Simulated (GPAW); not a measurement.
The system is Ti3S2.

```
CELL_PARAMETERS angstrom
2.71311 1.56642 3.23762
-2.71311 1.56642 3.23762
0.00000 -3.13283 3.23762
ATOMIC_POSITIONS crystal
Ti 0.00000 0.33565 0.66434
Ti 0.66434 0.00000 0.33565
Ti 0.33565 0.66434 0.00000
S 0.16784 0.16784 0.16784
S 0.83216 0.83216 0.83216
```

The cell comes from a database or a generator and needn't be the stable form of this composition.

```yaml
Program: GPAW 26.7.0
Task: relaxation of cell and atoms
Functional: PBEsol
Dispersion: D3(BJ)+ATM
Potentials_or_basis: PAW data sets generated in the run's folder for this functional
Cutoff: 600 eV
Basis: pw
k_mesh: 5 × 5 × 5
Occupations: fermi-dirac, width 0.05 eV
Spin: no spin polarisation
```

At the start: pressure -8.4 GPa; volume 16.51 Å³/atom.

Question: How do energy, volume and symmetry change on relaxing?

Answer: Over 14 steps the energy falls by 25.1 meV/atom and the volume is 15.46 Å³/atom (-6.4 %); space group R32 (No. 155, to 0.05 Å).

The path:
```
step  energy change (eV)  largest force (eV/Å)  pressure (GPa)  volume (Å³)
   1              0.0000                0.0430           -8.45        82.56
   2             -0.0287                0.0356           -7.57        81.94
   3             -0.1193                0.1351            0.62        77.21
   4             -0.1220                0.1020           -0.09        77.55
   5             -0.1230                0.0717           -0.27        77.61
   6             -0.1246                0.0790           -0.39        77.59
   7             -0.1247                0.0704           -0.22        77.45
   8             -0.1245                0.0424            0.01        77.30
   9             -0.1245                0.0239            0.10        77.24
  10             -0.1248                0.0219            0.08        77.25
  11             -0.1250                0.0343            0.02        77.28
  12             -0.1253                0.0386           -0.07        77.32
  13             -0.1256                0.0303           -0.12        77.34
  14             -0.1256                0.0127           -0.09        77.31
```

Final structure:
```
CELL_PARAMETERS angstrom
2.64716 1.52834 3.18489
-2.64716 1.52834 3.18489
0.00000 -3.05668 3.18489
ATOMIC_POSITIONS crystal
Ti 0.00000 0.33846 0.66154
Ti 0.66154 0.00000 0.33846
Ti 0.33846 0.66154 0.00000
S 0.16653 0.16653 0.16653
S 0.83347 0.83347 0.83347
```

Caveat: the real-space grid changes only in steps as the cell moves; pairwise dispersion overbinds metals, which lowers pressure and volume.

Run time: the GPAW run behind this (5 atoms in its input) took 3.6 min of wall time on one thread of AMD EPYC 9R45 (Zen 5). The host was shared with other jobs, which can slow a run.
